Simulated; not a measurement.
# GaW2F: what a guessed cell relaxes into, part 3 of 3

The task: take a trial cell of GaW2F to zero force and stress.

DFT PBE, scalar-relativistic, plane waves, PAW. Earlier steps stand in the parts before.

### 4 Relaxation on the finer mesh

The end of the coarse run is made exact in the group found at a tolerance of 0.06 Å and reduced to its primitive cell.

input.yaml reads:

```yaml
crystal:
  lattice:
    - [2.7942400527, 0.0, 0.0]
    - [-1.3971200263, 2.4198828699, 0.0]
    - [0.0, 0.0, 8.5714498609]
  atoms:
    - { symbol: Ga, position: [0.0, 0.0, 0.5] }
    - { symbol: W, position: [0.6666666667, 0.3333333333, 0.7652251169] }
    - { symbol: W, position: [0.3333333333, 0.6666666667, 0.2347748831] }
    - { symbol: F, position: [0.0, 0.0, 0.0] }
basis:
  ecutwfc: 420
kpoints:
  mp_grid: { grid: [18, 18, 6] }
hamiltonian:
  xc: pbe
scf:
  occupations: { method: gaussian, width: 0.1 }
output:
  forces: true
  stress: true
  eigenvalues: true
  write_density: true
  write_potential: true
  elf: true
  volumetric_format: npy
relax:
  adjacent_minimum: "off"
  f_tol: 0.01
  max_steps: 80
  cell: { stress_tol: 0.05 }
```

Launch:

```sh
dft run input.yaml --threads 1 --pin off --max-ram 2560MiB --backend cpu --events-out ev --progress --plain --runs-dir out
```

What it wrote:

```text
Warning: RAYON_NUM_THREADS=1 ignored (pool sized by the plan → 1); use --threads N
Engine: dft, x86_64-unknown-linux-gnu
Pseudopotentials: kind: paw
Pseudopotential: Ga, paw, valence charge 13, recommended cutoff 420 eV (normal), Ga.paw
Pseudopotential: W, paw, valence charge 14, recommended cutoff 420 eV (normal), W.paw
Pseudopotential: F, paw, valence charge 7, recommended cutoff 420 eV (normal), F.paw
Functional definition: PBE
  parameter kappa = 0.804
  parameter beta = 0.06672455060314922
  exchange = pbe_x(kappa = kappa, mu = beta*pi^2/3)
  correlation = pbe_c(beta = beta)
Crystal: 4 atoms, lattice volume = 57.958 Å³
Basis set: ecut = 420 eV, 1133 PW (Γ), exchange–correlation on 40×40×120 points (8 copies of the dense FFT grid, shifted against one another)
Bands: 29, of which v1, the nominal top of the filled ones, is band 24 counted from 1 (23 counted from 0)
Symmetry: 12 space group operations
Space group: P-3m1 (ITA 164), of the structure as read, at distance tolerance 3.9e-5 Å
k-points: 202 of 1944
Non-local potential: Ga, projectors of the file, l = 0: 2, l = 1: 2, l = 2: 3, l = 3: 1
Non-local potential: W, projectors of the file, l = 0: 3, l = 1: 2, l = 2: 2, l = 3: 1
Non-local potential: F, projectors of the file, l = 0: 2, l = 1: 2, l = 2: 1
PAW form: soft (Blöchl's): semilocal exchange-correlation on the pseudo side does not see the compensation charge
PAW one-centre angular grid: Ga, 590 points (default); XC on 64 Gauss nodes
PAW one-centre angular grid: W, 590 points (default); XC on 64 Gauss nodes
PAW one-centre angular grid: F, 110 points (default); XC on 64 Gauss nodes
Initial density: superposition of atomic densities (neutral atoms: chi_scale 0, normalization atom), corrected by the library's trained network
Initial wavefunctions: pseudopotential atomic-orbital guess
Functional: x = pbe(κ = 0.804, μ = 0.2195149727645171), c = pbe(β = 0.06672455060314922)
SCF iter   1: F=—  HF=-25357.679128 eV  |F-HF|=—  |Δ(HF+E_count)|=         —  Δρ=8.75e-3  dr2=1.54e-1  ethr=1.77e-3  ⟨swp⟩=5.5  Hψ=25349  notcnv=0
preconditioner: auto → Kerker (q_TF=auto, 2.644 Å⁻¹)  [metal: Δε(μ)=0.002 eV  Ē_g=10.604 eV  σ=0.100 eV  W_gap=0.01  n_scr=12 (ndim 8)  ℏωp=27.6 eV  f_vac=0.000  D(μ)=2.66/eV (n_scr^D=24)]
SCF iter   2: F=—  HF=-25357.666429 eV  |F-HF|=—  |Δ(HF+E_count)|=   1.27e-2  Δρ=4.37e-3  dr2=5.38e-2  ethr=3.22e-4  ⟨swp⟩=1.0  Hψ=7474  notcnv=0  defer=1
SCF iter   3: F=—  HF=-25357.661467 eV  |F-HF|=—  |Δ(HF+E_count)|=   4.96e-3  Δρ=1.72e-3  dr2=4.99e-3  ethr=1.12e-4  ⟨swp⟩=2.1  Hψ=8337  notcnv=0  defer=1
SCF iter   4: F=—  HF=-25357.660257 eV  |F-HF|=—  |Δ(HF+E_count)|=   1.21e-3  Δρ=6.23e-4  dr2=5.62e-4  ethr=1.04e-5  ⟨swp⟩=2.0  Hψ=8518  notcnv=0  defer=2
SCF iter   5: F=—  HF=-25357.660163 eV  |F-HF|=—  |Δ(HF+E_count)|=   9.34e-5  Δρ=2.43e-4  dr2=1.42e-4  ethr=1.17e-6  ⟨swp⟩=2.0  Hψ=8210  notcnv=0  defer=3
SCF iter   6: F=—  HF=-25357.660137 eV  |F-HF|=—  |Δ(HF+E_count)|=   2.62e-5  Δρ=1.05e-4  dr2=2.75e-5  ethr=2.97e-7  ⟨swp⟩=1.9  Hψ=6150  notcnv=0  defer=3
SCF iter   7: F=—  HF=-25357.660129 eV  |F-HF|=—  |Δ(HF+E_count)|=   7.69e-6  Δρ=4.06e-5  dr2=2.46e-6  ethr=5.73e-8  ⟨swp⟩=2.0  Hψ=6427  notcnv=0  defer=17
SCF iter   8: F=-25357.660129 eV  HF=-25357.660129 eV  |F-HF|=5.57e-9  |Δ(HF+E_count)|=   1.82e-7  Δρ=1.09e-5  dr2=4.83e-8  ethr=2.08e-10  ⟨swp⟩=9.4  Hψ=43997  notcnv=0
SCF 1 converged in 8 iterations: F = -25357.660129 eV  dr2 = 4.83e-8
relax step   1: F+E_penalty+E_count = -25357.66012919 eV  Δ(F+E_penalty+E_count) = +0.000e0 eV  max|allowed force component| = 4.172e-3 eV/Å  Δτ_max = 0.0000 Å  P = -1.165 GPa  Ω = 57.958 Å³  (8 SCF iters, dr2 threshold 1.00e-7 eV, accepted)
Crystal: 4 atoms, lattice volume = 57.038 Å³
Basis set: ecut = 420 eV, 1127 PW (Γ), exchange–correlation on 40×40×120 points (8 copies of the dense FFT grid, shifted against one another)
Initial density: handed on by an earlier stage of this run
Initial wavefunctions: those handed on with the density
iter 1 solved again at ethr=1.09e-4 eV; its pass at ethr=3.10e-3 eV (dr2=5.21e-2 eV) is discarded
SCF iter   1: F=—  HF=-25357.663358 eV  |F-HF|=—  |Δ(HF+E_count)|=         —  Δρ=4.80e-3  dr2=5.25e-2  ethr=1.09e-4  ⟨swp⟩=1.0  Hψ=30138  notcnv=0
preconditioner: auto → Kerker (q_TF=auto, 2.651 Å⁻¹)  [metal: Δε(μ)=0.001 eV  Ē_g=10.601 eV  σ=0.100 eV  W_gap=0.01  n_scr=12 (ndim 8)  ℏωp=27.8 eV  f_vac=0.000  D(μ)=2.67/eV (n_scr^D=26)]
SCF iter   2: F=—  HF=-25357.659640 eV  |F-HF|=—  |Δ(HF+E_count)|=   3.72e-3  Δρ=2.51e-3  dr2=2.53e-2  ethr=1.09e-4  ⟨swp⟩=1.0  Hψ=5858  notcnv=0
SCF iter   3: F=—  HF=-25357.656754 eV  |F-HF|=—  |Δ(HF+E_count)|=   2.89e-3  Δρ=1.20e-3  dr2=4.28e-3  ethr=5.27e-5  ⟨swp⟩=2.0  Hψ=6661  notcnv=0
SCF iter   4: F=—  HF=-25357.656058 eV  |F-HF|=—  |Δ(HF+E_count)|=   6.95e-4  Δρ=7.41e-4  dr2=8.50e-4  ethr=8.91e-6  ⟨swp⟩=2.0  Hψ=8531  notcnv=0
SCF iter   5: F=—  HF=-25357.655840 eV  |F-HF|=—  |Δ(HF+E_count)|=   2.18e-4  Δρ=3.44e-4  dr2=1.46e-4  ethr=1.77e-6  ⟨swp⟩=2.0  Hψ=8643  notcnv=0
SCF iter   6: F=—  HF=-25357.655822 eV  |F-HF|=—  |Δ(HF+E_count)|=   1.76e-5  Δρ=1.18e-4  dr2=9.66e-6  ethr=3.05e-7  ⟨swp⟩=2.0  Hψ=8987  notcnv=0
SCF iter   7: F=-25357.655825 eV  HF=-25357.655825 eV  |F-HF|=7.57e-8  |Δ(HF+E_count)|=   2.37e-6  Δρ=2.45e-5  dr2=3.79e-7  ethr=8.33e-10  ⟨swp⟩=8.8  Hψ=46554  notcnv=0
the search or the solves at the SCF's close seem to have found levels that the self-consistency loop had missed (the run counts 1). By its estimate they hold under 1e-12 electrons; where the run keeps them, the occupations were computed again with them
SCF 2 converged in 7 iterations: F = -25357.655825 eV  dr2 = 3.79e-7
relax step   2: F+E_penalty+E_count = -25357.65582463 eV  Δ(F+E_penalty+E_count) = +4.305e-3 eV  max|allowed force component| = 3.361e-2 eV/Å  Δτ_max = 0.0030 Å  P = +2.479 GPa  Ω = 57.038 Å³  energy of the carried Pulay correction = +1.731e-3 eV  (7 SCF iters, dr2 threshold 4.00e-7 eV, rejected (line search))
Crystal: 4 atoms, lattice volume = 57.738 Å³
iter 1 solved again at ethr=9.22e-5 eV; its pass at ethr=3.10e-3 eV (dr2=4.43e-2 eV) is discarded
SCF iter   1: F=—  HF=-25357.671957 eV  |F-HF|=—  |Δ(HF+E_count)|=         —  Δρ=3.73e-3  dr2=4.53e-2  ethr=9.22e-5  ⟨swp⟩=1.0  Hψ=27202  notcnv=0
preconditioner: auto → Kerker (q_TF=auto, 2.646 Å⁻¹)  [metal: Δε(μ)=0.002 eV  Ē_g=10.517 eV  σ=0.100 eV  W_gap=0.01  n_scr=12 (ndim 8)  ℏωp=27.6 eV  f_vac=0.000  D(μ)=2.83/eV (n_scr^D=26)]
SCF iter   2: F=—  HF=-25357.669084 eV  |F-HF|=—  |Δ(HF+E_count)|=   2.87e-3  Δρ=1.93e-3  dr2=2.14e-2  ethr=9.22e-5  ⟨swp⟩=1.0  Hψ=5858  notcnv=0
SCF iter   3: F=—  HF=-25357.666761 eV  |F-HF|=—  |Δ(HF+E_count)|=   2.32e-3  Δρ=1.11e-3  dr2=3.38e-3  ethr=4.45e-5  ⟨swp⟩=2.0  Hψ=6684  notcnv=0
SCF iter   4: F=—  HF=-25357.666172 eV  |F-HF|=—  |Δ(HF+E_count)|=   5.89e-4  Δρ=6.00e-4  dr2=5.56e-4  ethr=7.05e-6  ⟨swp⟩=2.0  Hψ=8552  notcnv=0
SCF iter   5: F=—  HF=-25357.666023 eV  |F-HF|=—  |Δ(HF+E_count)|=   1.49e-4  Δρ=3.07e-4  dr2=1.03e-4  ethr=1.16e-6  ⟨swp⟩=2.0  Hψ=8637  notcnv=0
SCF iter   6: F=—  HF=-25357.666005 eV  |F-HF|=—  |Δ(HF+E_count)|=   1.87e-5  Δρ=9.01e-5  dr2=5.02e-6  ethr=2.14e-7  ⟨swp⟩=2.0  Hψ=8986  notcnv=0
SCF iter   7: F=—  HF=-25357.666012 eV  |F-HF|=—  |Δ(HF+E_count)|=   7.48e-6  Δρ=2.00e-5  dr2=2.52e-7  ethr=1.05e-8  ⟨swp⟩=2.3  Hψ=8860  notcnv=0
SCF iter   8: F=—  HF=-25357.666011 eV  |F-HF|=—  |Δ(HF+E_count)|=   8.27e-7  Δρ=3.28e-6  dr2=4.27e-9  ethr=5.24e-10  ⟨swp⟩=2.0  Hψ=9021  notcnv=0
SCF iter   9: F=—  HF=-25357.666011 eV  |F-HF|=—  |Δ(HF+E_count)|=   4.01e-9  Δρ=9.19e-7  dr2=3.02e-10  ethr=8.89e-12  ⟨swp⟩=2.0  Hψ=8969  notcnv=0
SCF iter  10: F=-25357.666011 eV  HF=-25357.666011 eV  |F-HF|=3.64e-12  |Δ(HF+E_count)|=  7.28e-11  Δρ=1.31e-7  dr2=7.82e-12  ethr=1.00e-12  ⟨swp⟩=6.3  Hψ=29357  notcnv=0
SCF 3 converged in 10 iterations: F = -25357.666011 eV  dr2 = 7.82e-12
relax step   3: F+E_penalty+E_count = -25357.66601120 eV  Δ(F+E_penalty+E_count) = -5.882e-3 eV  max|allowed force component| = 2.486e-2 eV/Å  Δτ_max = 0.0006 Å  P = -0.243 GPa  Ω = 57.738 Å³  energy of the carried Pulay correction = +4.679e-4 eV  (10 SCF iters, accepted)
Crystal: 4 atoms, lattice volume = 57.650 Å³
Basis set: ecut = 420 eV, 1121 PW (Γ), exchange–correlation on 40×40×120 points (8 copies of the dense FFT grid, shifted against one another)
iter 1 solved again at ethr=4.62e-6 eV; its pass at ethr=3.10e-3 eV (dr2=2.22e-3 eV) is discarded
SCF iter   1: F=—  HF=-25357.666498 eV  |F-HF|=—  |Δ(HF+E_count)|=         —  Δρ=7.29e-4  dr2=2.27e-3  ethr=4.62e-6  ⟨swp⟩=1.0  Hψ=21622  notcnv=0
preconditioner: auto → Kerker (q_TF=auto, 2.646 Å⁻¹)  [metal: Δε(μ)=0.003 eV  Ē_g=10.540 eV  σ=0.100 eV  W_gap=0.02  n_scr=12 (ndim 8)  ℏωp=27.7 eV  f_vac=0.000  D(μ)=2.80/eV (n_scr^D=26)]
SCF iter   2: F=—  HF=-25357.666359 eV  |F-HF|=—  |Δ(HF+E_count)|=   1.39e-4  Δρ=4.14e-4  dr2=1.05e-3  ethr=4.62e-6  ⟨swp⟩=1.0  Hψ=5858  notcnv=0
SCF iter   3: F=—  HF=-25357.666251 eV  |F-HF|=—  |Δ(HF+E_count)|=   1.08e-4  Δρ=2.06e-4  dr2=8.77e-5  ethr=2.18e-6  ⟨swp⟩=2.2  Hψ=7410  notcnv=0
SCF iter   4: F=—  HF=-25357.666235 eV  |F-HF|=—  |Δ(HF+E_count)|=   1.55e-5  Δρ=1.05e-4  dr2=2.08e-5  ethr=1.83e-7  ⟨swp⟩=2.0  Hψ=8420  notcnv=0
SCF iter   5: F=—  HF=-25357.666230 eV  |F-HF|=—  |Δ(HF+E_count)|=   5.13e-6  Δρ=4.96e-5  dr2=4.47e-6  ethr=4.33e-8  ⟨swp⟩=2.0  Hψ=8391  notcnv=0
SCF iter   6: F=—  HF=-25357.666229 eV  |F-HF|=—  |Δ(HF+E_count)|=   1.12e-6  Δρ=2.01e-5  dr2=2.95e-7  ethr=9.31e-9  ⟨swp⟩=2.0  Hψ=8964  notcnv=0
SCF iter   7: F=-25357.666229 eV  HF=-25357.666229 eV  |F-HF|=4.73e-10  |Δ(HF+E_count)|=   3.11e-8  Δρ=4.77e-6  dr2=1.76e-8  ethr=4.84e-10  ⟨swp⟩=9.1  Hψ=39077  notcnv=0
SCF 4 converged in 7 iterations: F = -25357.666229 eV  dr2 = 1.76e-8
relax step   4: F+E_penalty+E_count = -25357.66622898 eV  Δ(F+E_penalty+E_count) = -2.178e-4 eV  max|allowed force component| = 1.352e-2 eV/Å  Δτ_max = 0.0025 Å  P = +0.071 GPa  Ω = 57.650 Å³  energy of the carried Pulay correction = +6.061e-4 eV  (7 SCF iters, dr2 threshold 2.32e-7 eV, accepted)
Crystal: 4 atoms, lattice volume = 57.667 Å³
iter 1 solved again at ethr=2.62e-7 eV; its pass at ethr=3.10e-3 eV (dr2=1.26e-4 eV) is discarded
SCF iter   1: F=—  HF=-25357.666230 eV  |F-HF|=—  |Δ(HF+E_count)|=         —  Δρ=1.91e-4  dr2=1.29e-4  ethr=2.62e-7  ⟨swp⟩=1.0  Hψ=21609  notcnv=0
preconditioner: auto → Kerker (q_TF=auto, 2.646 Å⁻¹)  [metal: Δε(μ)=0.004 eV  Ē_g=10.534 eV  σ=0.100 eV  W_gap=0.03  n_scr=12 (ndim 8)  ℏωp=27.7 eV  f_vac=0.000  D(μ)=2.82/eV (n_scr^D=26)]
SCF iter   2: F=—  HF=-25357.666222 eV  |F-HF|=—  |Δ(HF+E_count)|=   8.19e-6  Δρ=1.14e-4  dr2=5.58e-5  ethr=2.62e-7  ⟨swp⟩=1.0  Hψ=5858  notcnv=0
SCF iter   3: F=—  HF=-25357.666218 eV  |F-HF|=—  |Δ(HF+E_count)|=   4.30e-6  Δρ=4.38e-5  dr2=2.78e-6  ethr=1.16e-7  ⟨swp⟩=2.2  Hψ=7453  notcnv=0
SCF iter   4: F=—  HF=-25357.666218 eV  |F-HF|=—  |Δ(HF+E_count)|=   8.45e-7  Δρ=2.08e-5  dr2=7.84e-7  ethr=5.79e-9  ⟨swp⟩=2.0  Hψ=7863  notcnv=0
SCF iter   5: F=—  HF=-25357.666218 eV  |F-HF|=—  |Δ(HF+E_count)|=   1.90e-7  Δρ=7.49e-6  dr2=1.28e-7  ethr=1.63e-9  ⟨swp⟩=2.8  Hψ=8826  notcnv=0
SCF iter   6: F=-25357.666218 eV  HF=-25357.666218 eV  |F-HF|=1.04e-8  |Δ(HF+E_count)|=   2.39e-8  Δρ=4.12e-6  dr2=1.73e-8  ethr=3.82e-11  ⟨swp⟩=6.4  Hψ=36879  notcnv=0
SCF 5 converged in 6 iterations: F = -25357.666218 eV  dr2 = 1.73e-8
relax step   5: F+E_penalty+E_count = -25357.66621816 eV  Δ(F+E_penalty+E_count) = +1.082e-5 eV  max|allowed force component| = 2.610e-4 eV/Å  Δτ_max = 0.0009 Å  P = +0.003 GPa  Ω = 57.667 Å³  energy of the carried Pulay correction = +5.789e-4 eV  (6 SCF iters, dr2 threshold 1.83e-8 eV, accepted)
Initial wavefunctions: pseudopotential atomic-orbital guess (no wavefunctions were taken with the density)
iter 1 solved again at ethr=1.46e-8 eV; its pass at ethr=3.10e-3 eV (dr2=7.02e-6 eV) is discarded
SCF iter   1: F=—  HF=-25357.665657 eV  |F-HF|=—  |Δ(HF+E_count)|=         —  Δρ=1.61e-4  dr2=4.76e-7  ethr=1.46e-8  ⟨swp⟩=3.8  Hψ=43315  notcnv=0
preconditioner: auto → Kerker (q_TF=auto, 2.646 Å⁻¹)  [metal: Δε(μ)=0.005 eV  Ē_g=10.536 eV  σ=0.100 eV  W_gap=0.03  n_scr=12 (ndim 8)  ℏωp=27.7 eV  f_vac=0.000  D(μ)=2.82/eV (n_scr^D=26)]
SCF iter   2: F=—  HF=-25357.665714 eV  |F-HF|=—  |Δ(HF+E_count)|=   5.62e-5  Δρ=8.17e-5  dr2=1.49e-7  ethr=9.91e-10  ⟨swp⟩=2.0  Hψ=8050  notcnv=0
SCF iter   3: F=—  HF=-25357.665730 eV  |F-HF|=—  |Δ(HF+E_count)|=   1.61e-5  Δρ=7.21e-6  dr2=1.05e-8  ethr=3.10e-10  ⟨swp⟩=2.0  Hψ=8238  notcnv=0
SCF iter   4: F=—  HF=-25357.665730 eV  |F-HF|=—  |Δ(HF+E_count)|=   9.19e-8  Δρ=1.99e-6  dr2=7.02e-9  ethr=2.19e-11  ⟨swp⟩=2.0  Hψ=8414  notcnv=0
SCF iter   5: F=—  HF=-25357.665730 eV  |F-HF|=—  |Δ(HF+E_count)|=  4.44e-10  Δρ=1.10e-6  dr2=3.47e-9  ethr=1.46e-11  ⟨swp⟩=2.0  Hψ=6423  notcnv=0
SCF iter   6: F=—  HF=-25357.665730 eV  |F-HF|=—  |Δ(HF+E_count)|=  1.24e-10  Δρ=2.84e-7  dr2=3.05e-10  ethr=7.23e-12  ⟨swp⟩=1.9  Hψ=6282  notcnv=0
SCF iter   7: F=-25357.665730 eV  HF=-25357.665730 eV  |F-HF|=0.00e0  |Δ(HF+E_count)|=  3.64e-11  Δρ=9.07e-8  dr2=1.27e-11  ethr=1.00e-12  ⟨swp⟩=5.3  Hψ=29394  notcnv=0
SCF 6 converged in 7 iterations: F = -25357.665730 eV  dr2 = 1.27e-11
relax step   6: F+E_penalty+E_count = -25357.66572979 eV  Δ(F+E_penalty+E_count) = +4.884e-4 eV  max|allowed force component| = 1.694e-4 eV/Å  Δτ_max = 0.0000 Å  P = -0.011 GPa  Ω = 57.667 Å³  stress off target by 2.32e-2 GPa  SCF on the basis re-selected at this cell (its energy is not comparable with the rows above)  (7 SCF iters)
basis re-selected at this cell: Δ(F+E_penalty+E_count) = +4.884e-4 eV, ΔP = -0.015 GPa vs the last step (what re-selecting the basis moved, of the pressure what is left beyond the Pulay correction that the steps carried, after the strain that the cell walked since its last selection, with what the two solves' SCF thresholds leave and, on support functions, any second-order correction that the steps lacked; it is no measure of the basis error at this ecutwfc). This SCF's stress stands 2.32e-2 GPa from its target on what of the cell is left free (relax.cell.stress_tol is 5.00e-2 GPa) and its largest allowed force component is 1.69e-4 eV/Å (relax.f_tol is 1.00e-2 eV/Å): within both
SCF converged after 7 iterations
Free energy (F): -25357.665730 eV
Harris-Foulkes:  -25357.665730 eV  (|F-HF|=0.00e0)
Internal energy: -25357.651640 eV  (E = F + TS)
E sigma→0 (E₀):  -25357.658685 eV
Entropy (-TS):   -0.014090 eV (-3.522 meV/atom)
Fermi energy:    16.622241 eV
--- Per-component energies (eV) ---
  E_band       = -236.865735
  E_kinetic    = 1220.358254
  E_local      = -3529.936082  (includes V_loc(G=0)·N_el)
  E_nonlocal   = 502.371196
  E_hartree    = 1466.186039
  E_xc         = -680.745654
  E_vxc        = -635.377625  (∫ρ·V_xc dr)
  E_paw        = -19314.036441  (= ΣΔE_a)
  E_vpaw       = -726.655472  (= ΣTr[D̂ρ^β])
  E_aug_tail   = 0.001817  (compensation charges beyond the density's cutoff)
  E_ewald      = -5021.850768
  E_smearing   = -0.014090  (= −TS)
  E_closure    = 0.000000  (closes the sum)
  Σ components = -25357.665730   (vs F -25357.665730, Δ=0.00e0)
--- Forces (eV/Å), atoms counted from 1 ---
  atom   1  Ga     0.00000000    -0.00000000     0.00000000
  atom   2  W      0.00000000     0.00000000    -0.00016944
  atom   3  W     -0.00000000    -0.00000000     0.00016944
  atom   4  F      0.00000000     0.00000000     0.00000000
  max |Σ_I F_I| component: 5.78e-19 eV/Å
--- Stress (GPa, compression-positive) ---
       -0.023154       0.000000      -0.000000
        0.000000      -0.023154      -0.000000
       -0.000000      -0.000000       0.012824
  P = ⅓ Tr σ = -0.0112 GPa (-0.112 kbar)
--- Band table (eV; the first three rows and the last of 202) ---
  k-point 0: bands = ["-57.4683", "-57.4682", "-21.9538", "-21.9381", "-21.0687", "-21.0687", "-21.0686", "-21.0686", "-8.3841", "1.7991", "1.8508", "1.8508", "2.1072", "2.1072", "5.7581", "7.6790", "10.7690", "10.9301", "11.6136", "11.6136", "13.6567", "16.1572", "16.1572", "16.2306", "16.2306", "17.1278", "19.2843", "19.2843", "19.4036"]
  k-point 1: bands = ["-57.4683", "-57.4682", "-21.9532", "-21.9388", "-21.0687", "-21.0687", "-21.0686", "-21.0686", "-8.3841", "1.7990", "1.8508", "1.8508", "2.1072", "2.1072", "5.7196", "7.8260", "10.2355", "11.3498", "11.6136", "11.6136", "13.6482", "16.1477", "16.1477", "16.2406", "16.2406", "17.2794", "19.2748", "19.2748", "19.4127"]
  k-point 2: bands = ["-57.4683", "-57.4682", "-21.9517", "-21.9403", "-21.0687", "-21.0687", "-21.0686", "-21.0686", "-8.3839", "1.7989", "1.8508", "1.8508", "2.1072", "2.1072", "5.6506", "8.1979", "9.6061", "11.6137", "11.6137", "11.6662", "13.6311", "16.1332", "16.1332", "16.2562", "16.2562", "17.6620", "19.2587", "19.2587", "19.4279"]
  k-point 201: bands = ["-57.3576", "-57.3576", "-21.8562", "-21.8542", "-21.8467", "-21.8467", "-21.7508", "-21.7508", "-7.8398", "1.9198", "1.9198", "1.9494", "1.9494", "2.0686", "9.4522", "9.6616", "9.6616", "12.4802", "13.7312", "13.7312", "13.9658", "15.5897", "15.5897", "15.7616", "16.0669", "16.0669", "16.9141", "19.5455", "19.9904"]
--- Relaxed structure (5 steps of the walk, 4 accepted, 1 SCFs on fresh bases) ---
  F+E_penalty+E_count = -25357.66572979 eV   max|allowed force component| = 1.694e-4 eV/Å   (the final SCF, on the basis selected at the relaxed cell)
  cell:  # Å, volume = 57.6669 Å³
    - [2.7793649820903497, -2.8713795459050925e-11, -3.471654324275465e-20]
    - [-1.3896824910203076, 2.4070006808934807, 1.73582716213766e-20]
    - [-1.0649446867033668e-19, 1.0953776547390301e-30, 8.619957421501569]
  atoms:
    - { symbol: Ga, position: [3.3101920919155616e-35, -7.461350072844132e-36, 0.5] }
    - { symbol: W, position: [0.6666666666666667, 0.3333333333333333, 0.7651214142112133] }
    - { symbol: W, position: [0.3333333333333333, 0.6666666666666667, 0.23487858578878645] }
    - { symbol: F, position: [1.5782425443028137e-35, 2.4871166912532967e-36, 9.486745446338615e-21] }
```

Run time: 6.4 min. Hardware: 1 thread of AMD EPYC, shared host; peak memory 0.61 GiB.

Relaxation path:

```
step  energy from step 1 (eV/cell)  largest force component (eV/Å)  pressure (GPa)  volume (Å³)
   1                        0.0000                          0.0042           -1.16        57.96
   2                        0.0043                          0.0336            2.48        57.04
   3                       -0.0059                          0.0249           -0.24        57.74
   4                       -0.0061                          0.0135            0.07        57.65
   5                       -0.0061                          0.0003            0.00        57.67
   6                       -0.0056                          0.0002           -0.01        57.67
```

Step 1 is the start. Step 6 repeats the geometry before it on a plane-wave basis chosen anew for that cell, so its energy need not be comparable with the rows above. Step 2 was tried and not accepted.

|  | before | after | change |
| --- | --- | --- | --- |
| a (Å) | 2.794 | 2.779 | -0.5 % |
| b (Å) | 2.794 | 2.779 | -0.5 % |
| c (Å) | 8.571 | 8.620 | +0.6 % |
| volume (Å³/atom) | 14.49 | 14.42 | -0.5 % |
| shortest distance (Å) | 2.579 | 2.583 | +0.2 % |
| space group (0.01 Å) | P-3m1 | P-3m1 | same |

Forces and stress were held to the start's 12 operations: a distortion of lower symmetry was not tested.

Density in a lattice plane of the grid's cell (edges 2.78 and 8.62 Å, at 0.000 of the third edge), which holds Ga and F.

Values in e/Å³, 12 rows by 6 columns:
```
 1.19  0.59  0.18  0.11  0.18  0.59
 0.24  0.27  0.44  0.65  0.44  0.27
 0.34  0.43  0.99  1.70  0.99  0.43
 0.29  0.29  0.32  0.36  0.32  0.29
 1.21  0.62  0.28  0.21  0.28  0.62
52.31  7.22  0.47  0.25  0.47  7.22
 1.21  0.62  0.28  0.21  0.28  0.62
 0.29  0.29  0.32  0.36  0.32  0.29
 0.34  0.43  0.99  1.70  0.99  0.43
 0.24  0.27  0.44  0.65  0.44  0.27
 1.19  0.59  0.18  0.11  0.18  0.59
14.02  4.80  0.39  0.07  0.39  4.80
```
Columns run along the first of these edges and rows up along the second, over one cell in 6 and 12 even steps from the bottom left corner. Atoms in the plane (fractional): Ga at (0.00, 0.50), F at (0.00, 0.00).

ELF in the same plane.

Ten even steps from '0' (0.03) to '9' (0.78):
```
99710179
54100014
22112112
54345434
54356534
54222224
65422245
33444443
01234321
50223220
01234321
33444443
65422245
54222224
54356534
54345434
22112112
54100014
99710179
59930399
```
Columns run along the first of these edges and rows up along the second, over one cell in 8 and 20 even steps from the bottom left corner. Atoms in the plane (fractional): Ga at (0.00, 0.50), F at (0.00, 0.00).

Both are smooth fields of the valence electrons: close to the nuclei they are not physical.

The highest ELF values outside the cores: 0.82 in the shell around F, 0.6 Å from F; 0.56 between the atoms, 1.6 Å from W; 0.54 beside W, off the lines to its neighbours, 1.5 Å from W.

### 5 Outcome

The summary covers parts 1 to 3. Changes of volume or cell count from the first structure of part 1.

| quantity | value |
| --- | --- |
| symmetry at the end (tolerance 0.05 Å) | space group P-3m1 (No. 164) |
| conventional cell | a = 2.779 Å, b = 2.779 Å, c = 8.620 Å, α = 90.00°, β = 90.00°, γ = 120.00° |
| volume | 14.42 Å³/atom |
| energy over the elements (uncorrected; H, N, O, F and Cl as molecules) | +0.15 eV/atom |
| gap on the mesh | none (metal) |

In words: The space group P-3m1 (No. 164) is kept, and the volume per atom shrinks by 1.1 % from the first guess. The formation energy is positive, so the separate elements lie lower. No finished test with a distortion of lower symmetry is shown, so the end may be a saddle point. Spin-orbit coupling is left out for W. Some metallic runs here have no spin polarisation while others do; where cell and settings agree, the difference is what magnetism gains. Other magnetic orders were not searched.
